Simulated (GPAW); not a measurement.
## ScAgSe2 in GPAW: convergence with bands over the usual count

Input of the first run (bands over the usual count 0.72); the others differ in this setting and in those tied to it:

run.py

```python
from ase.dft.bandgap import bandgap
from ase.io import read, write
from ase.units import GPa
from gpaw import GPAW, PW

atoms = read('POSCAR')

calc = GPAW(mode=PW(600),
            xc='MGGA_X_R2SCAN+MGGA_C_R2SCAN',
            kpts={'size': (5, 5, 3), 'gamma': True},
            occupations={'name': 'fermi-dirac', 'width': 0.05},
            nbands=26,
            convergence={'density': 1e-05, 'energy': 1e-05},
            maxiter=100,
            txt='gpaw.txt')
atoms.calc = calc
energy = atoms.get_potential_energy()
forces = atoms.get_forces()
stress = atoms.get_stress()
calc.write('gs.gpw')
write('result.traj', atoms)
print(f'Energy: {energy:.6f} eV')
print('Forces (eV/A):')
print(forces.round(4))
print('Stress (GPa):', (stress / GPa).round(3))
print('Fermi level:', round(calc.get_fermi_level(), 4), 'eV')
print(f'Gap: {bandgap(calc)[0]:.4f} eV, direct: {bandgap(calc, direct=True)[0]:.4f} eV')
```

Contents of POSCAR:

```
ScAgSe2
1.0
    3.9055841714      0.0000000000      0.0000000000
   -1.9527920857      3.3823351090      0.0000000000
    0.0000000000      0.0000000000      6.6104058600
Ag Se Sc
1 2 1
Direct
    0.0000000000      0.0000000000      0.5000000000
    0.6666666667      0.3333333333      0.7678784700
    0.3333333333      0.6666666667      0.2321215300
    0.0000000000      0.0000000000      0.0000000000
```

Potentials or basis: GPAW PAW data sets (gpaw-data 1.2.1), pw.

Run with:

```bash
$ OMP_NUM_THREADS=1 python run.py
```

The cell comes from a database or a generator and needn't be the stable form of this composition.

Hardware: 1 thread of Arm Neoverse V1, with other jobs on the host.

```tsv
bands over the usual count	energy less the tightest run, at zero smearing (meV/atom)	SCF cycles	CPU time (s)	peak memory (GiB)
0.72	0.00	13	79	0.39
0.8	0.00	13	86	0.39
0.9	0.00	13	98	0.4
1	0.00	13	110	0.4
1.3	0.00	13	140	0.41
1.7	0.00	15	200	0.42
2.5	0.00	17	340	0.44
```

Against the tightest run, the energy stays within 1 meV/atom from 0.72 on. The tightest run that finished is the yardstick and may itself not be fully converged.

Caveat, for the tightest run too: the k mesh is coarse; the PAW data sets were made with another functional, which shifts forces and pressure a little; an odd mesh through Γ misses points on the zone boundary, where band edges often lie.
